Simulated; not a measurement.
# NbC: stress in a strained cell, part 2 of 2

Aim: deform NbC (equal xy, yz and zx engineering shear strains of -2 %) and compute stress, forces and field gradients with LAPW, PAW and all-electron datasets made for the crystal.

DFT PBE; a database cell (COD). «Crystal datasets» are all-electron PAW datasets made for this crystal.

## Step 5: All-electron PAW on datasets made for the crystal

input.yaml reads:

```yaml
crystal:
  lattice:
    - [-0.044, 2.178, 2.178]
    - [2.178, -0.044, 2.178]
    - [2.178, 2.178, -0.044]
  atoms:
    - { symbol: Nb, position: [0.0, 0.0, 0.0] }
    - { symbol: C, position: [0.5, 0.5, 0.5] }
kpoints:
  mp_grid: { grid: [14, 14, 14] }
scf:
  occupations: { method: fermi_dirac, width: 0.08 }
hamiltonian:
  xc: pbe
  pseudopotentials: { kind: all_electron, datasets: crystal }
output:
  forces: true
  stress: true
  eigenvalues: true
  efg: { contact_densities: true }
```

On the command line:

```bash
$ dft run input.yaml --threads 1 --pin off --max-ram 3072MiB --backend cpu --events-out ev --progress --plain --runs-dir out
```

What it wrote:

```text
hamiltonian.pseudopotentials.datasets: crystal makes datasets for this crystal and solves the spheres of its atoms anew in each pass: cutoff 340.0 eV, the density's 1360.0 eV; for an error of 0.50 meV an atom under PBE, 1.0 meV for the cell; an energy difference from a run of another recipe may be off by several times the error for the cell, under r2SCAN by more, where some 0.1 meV an atom stays at smaller errors; C in spheres of 0.963 Å, 4 of its electrons in bands; Nb in spheres of 1.233 Å, 13 of its electrons in bands
band count auto-derived: 15 (N_el = 17.0; filled up to band 9; 13 by the electrons, moments and atoms)
Nb: output.efg is read without spin–orbit coupling, which moves field gradients at and beside such atoms by some per cent and up to a factor of two; PAW files take it under magnetization.noncollinear and magnetization.spin_orbit
Engine: dft
Pseudopotentials: kind: all_electron
Pseudopotential: Nb, paw, valence charge 13, recommended cutoff 340 eV (normal), Koelling and Harmon's equation, gaussian nucleus
Pseudopotential: C, paw, valence charge 4, recommended cutoff 340 eV (normal), Koelling and Harmon's equation, gaussian nucleus
Functional definition: PBE
  parameter kappa = 0.804
  parameter beta = 0.06672455060314922
  exchange = pbe_x(kappa = kappa, mu = beta*pi^2/3)
  correlation = pbe_c(beta = beta)
Crystal: 2 atoms, lattice volume = 21.290 Å³
Basis set: ecut = 340 eV, 307 PW (Γ), exchange–correlation on 40×40×40 points (8 copies of the dense FFT grid, shifted against one another)
Bands: 15, of which v1, the nominal top of the filled ones, is band 9 counted from 1 (8 counted from 0)
Symmetry: 12 space group operations
Space group: R-3m (ITA 166), of the structure as read, at distance tolerance 2.8e-5 Å
k-points: 288 of 2744
Non-local potential: Nb, projectors of the file, l = 0: 2, l = 1: 2, l = 2: 2
Non-local potential: C, projectors of the file, l = 0: 1, l = 1: 1
PAW form: soft (Blöchl's): semilocal exchange-correlation on the pseudo side does not see the compensation charge
PAW one-centre angular grid: Nb, 590 points (default); XC on its mesh's 1853 points in the sphere
PAW one-centre angular grid: C, 110 points (default); XC on its mesh's 1957 points in the sphere
Initial density: superposition of atomic densities (neutral atoms: chi_scale 0, normalization atom)
Initial wavefunctions: pseudopotential atomic-orbital guess
Functional: x = pbe(κ = 0.804, μ = 0.2195149727645171), c = pbe(β = 0.06672455060314922)
iter 1 solved again at ethr=8.72e-2 eV; its pass at ethr=1.00e-1 eV (dr2=1.48e1 eV) is discarded
SCF iter   1: F=—  HF=-104987.195651 eV  |F-HF|=—  |Δ(HF+E_count)|=         —  Δρ=2.26e-1  dr2=1.50e1  ethr=8.72e-2  ⟨swp⟩=2.0  Hψ=23607  notcnv=0
preconditioner: auto → none  [metal: Δε(μ)=0.008 eV  Ē_g=22.693 eV  σ=0.080 eV  W_gap=0.03  n_scr=8 (ndim 8)  ℏωp=31.2 eV  f_vac=0.000  D(μ)=0.62/eV (n_scr^D=0)  sad-step TF]
iter 2 solved again at ethr=8.25e-3 eV; its pass at ethr=8.72e-2 eV (dr2=1.40e0 eV) is discarded
SCF iter   2: F=—  HF=-104983.914006 eV  |F-HF|=—  |Δ(HF+E_count)|=    3.28e0  Δρ=6.94e-2  dr2=1.39e0  ethr=8.25e-3  ⟨swp⟩=2.2  Hψ=17377  notcnv=0  defer=25
SCF iter   3: F=—  HF=-104983.630483 eV  |F-HF|=—  |Δ(HF+E_count)|=   2.84e-1  Δρ=4.28e-2  dr2=3.61e-1  ethr=8.20e-3  ⟨swp⟩=3.3  Hψ=11150  notcnv=0  defer=22
SCF iter   4: F=—  HF=-104983.598459 eV  |F-HF|=—  |Δ(HF+E_count)|=   3.20e-2  Δρ=1.45e-2  dr2=3.05e-2  ethr=2.12e-3  ⟨swp⟩=2.2  Hψ=8693  notcnv=0  defer=29
SCF iter   5: F=—  HF=-104983.594099 eV  |F-HF|=—  |Δ(HF+E_count)|=   4.36e-3  Δρ=3.39e-3  dr2=1.93e-3  ethr=1.79e-4  ⟨swp⟩=2.7  Hψ=12205  notcnv=0  defer=11
SCF iter   6: F=—  HF=-104983.594764 eV  |F-HF|=—  |Δ(HF+E_count)|=   6.65e-4  Δρ=8.36e-4  dr2=9.11e-5  ethr=1.13e-5  ⟨swp⟩=2.7  Hψ=7247  notcnv=0  defer=7
SCF iter   7: F=—  HF=-104983.594753 eV  |F-HF|=—  |Δ(HF+E_count)|=   1.09e-5  Δρ=1.91e-4  dr2=4.52e-6  ethr=5.36e-7  ⟨swp⟩=2.8  Hψ=10581  notcnv=0  defer=6
SCF iter   8: F=—  HF=-104983.594753 eV  |F-HF|=—  |Δ(HF+E_count)|=   2.03e-7  Δρ=2.47e-5  dr2=1.27e-7  ethr=2.66e-8  ⟨swp⟩=3.0  Hψ=7520  notcnv=0  defer=1
SCF iter   9: F=-104983.594753 eV  HF=-104983.594753 eV  |F-HF|=1.76e-9  |Δ(HF+E_count)|=   2.84e-8  Δρ=2.69e-6  dr2=2.11e-9  ethr=7.50e-10  ⟨swp⟩=2.9  Hψ=7307  notcnv=0  defer=1
SCF 1 converged in 9 iterations: F = -104983.594751 eV  dr2 = 2.11e-9
  Residual-converged pass: ⟨swp⟩=3.1  Hψ=8034  notcnv=0  max |occ|·‖R‖ = 5.2e-6 eV (tolerance 5.3e-6 eV)  dr2=2.07e-9  dr2_onsite=3.86e-10  max |Δocc| = 2.9e-9
SCF converged after 9 iterations
Free energy (F): -104983.594751 eV
Harris-Foulkes:  -104983.594751 eV  (|F-HF|=1.76e-9)
Internal energy: -104983.580788 eV  (E = F + TS)
E sigma→0 (E₀):  -104983.587769 eV
Entropy (-TS):   -0.013964 eV (-6.982 meV/atom)
Past the cutoff: the bands carry plane waves up to 1.75 times it, of which those up to 1.5 times it add -0.000403 eV an atom, each by itself; the spheres take 0.000142 eV an atom off the energy for waves past 1.75 times it
By the cutoff:   a pressure is off by up to 0.007 GPa (1.2 times the spheres' own share and the shells' term, over an atom's volume, and 0.004 GPa: a bound that held against runs at twice the plane waves)
Past the cutoffs: a stress includes 0.0019 GPa for waves and charges beyond them, in addition to the slope of what the spheres take
In the spheres:  the bands' charges fall short by 5.8e-7 e at most (sound up to 1e-3)
Fermi energy:    21.750922 eV
--- Per-component energies (eV) ---
  The terms above E_closure are by the made datasets' own strengths, without shells solved beside the bands.
--- Forces (eV/Å), atoms counted from 1 ---
  atom   1  Nb     0.00000000     0.00000000    -0.00000000
  atom   2  C      0.00000000     0.00000000    -0.00000000
  max |Σ_I F_I| component: 1.61e-30 eV/Å
--- Stress (GPa, compression-positive) ---
       19.612138       3.630509       3.630509
        3.630509      19.612138       3.630509
        3.630509       3.630509      19.612138
  P = ⅓ Tr σ = 19.6121 GPa (196.121 kbar)
--- PAW observables at the nuclei: V_zz in 10²¹ V/m², potentials from the cell's mean, atoms counted from 1 ---
  atom   1  Nb V_zz =    -0.290926   η = 0.0000   by run symmetry: allowed
            electrostatic potential = -6145.710868 V   contact ρ = 540970.410070 e/Å³
  atom   2  C  V_zz =    -0.023940   η = 0.0000   by run symmetry: allowed
            electrostatic potential = -427.774427 V   contact ρ = 869.469733 e/Å³
--- Band table (eV; the first three rows and the last of 288) ---
  k-point 0: bands = ["-33.9358", "-9.6315", "-9.6315", "-9.5821", "8.0293", "20.1701", "20.1701", "20.6011", "21.3737", "21.3737", "21.5870", "22.1233", "22.1233", "29.9290"]
  k-point 1: bands = ["-33.9295", "-9.6805", "-9.6353", "-9.5907", "8.1671", "19.6191", "19.8983", "20.2490", "20.8005", "20.9721", "21.7558", "23.2367", "23.2931", "30.1572"]
  k-point 2: bands = ["-33.9118", "-9.8233", "-9.6459", "-9.6070", "8.5630", "18.5585", "18.9473", "19.2344", "20.9700", "21.2240", "22.2303", "24.8045", "24.8343", "30.7155"]
  k-point 287: bands = ["-33.7870", "-10.6338", "-9.7446", "-9.7446", "12.0696", "13.8510", "16.1433", "16.1433", "24.1719", "24.1719", "25.7106", "27.4736", "31.3526", "31.3526"]
```

It took 24 s on 1 thread of Intel Xeon Platinum 8375C at 2.90GHz (Ice Lake), shared host; peak memory 0.69 GiB.

Read from it: pressure 19.61 GPa; no gap; Vzz Nb1 -0.29 (η = 0.00), C2 -0.02 (η = 0.00) (10²¹ V/m²).

## Step 6: Side by side

Stress (GPa, compression positive):

| method | xx | yy | zz | yz | xz | xy |
| --- | --- | --- | --- | --- | --- | --- |
| LAPW | 19.61 | 19.61 | 19.61 | 3.63 | 3.63 | 3.63 |
| PAW | 19.65 | 19.65 | 19.65 | 3.63 | 3.63 | 3.63 |
| crystal datasets | 19.61 | 19.61 | 19.61 | 3.63 | 3.63 | 3.63 |

| method | pressure (GPa) | Vzz Nb1 (10²¹ V/m²) | Vzz C2 (10²¹ V/m²) | SCF cycles, all passes |
| --- | --- | --- | --- | --- |
| LAPW | 19.61 | – | – | 10 |
| PAW | 19.65 | -0.29 | -0.03 | 6 |
| crystal datasets | 19.61 | -0.29 | -0.02 | 9 |

## Step 7: What came out

This closing draws on all 2 parts.

```
                                 quantity                                              value
                                 pressure  LAPW 19.61, PAW 19.65, crystal datasets 19.61 GPa
largest shear or deviatoric stress (LAPW)                                           3.63 GPa
```

**Reading.** No run of the undeformed cell stands beside it, so the pressure holds what the given cell had before the change. PAW: stress within 0.04 GPa of LAPW. Crystal datasets: stress within 0.01 GPa of LAPW.
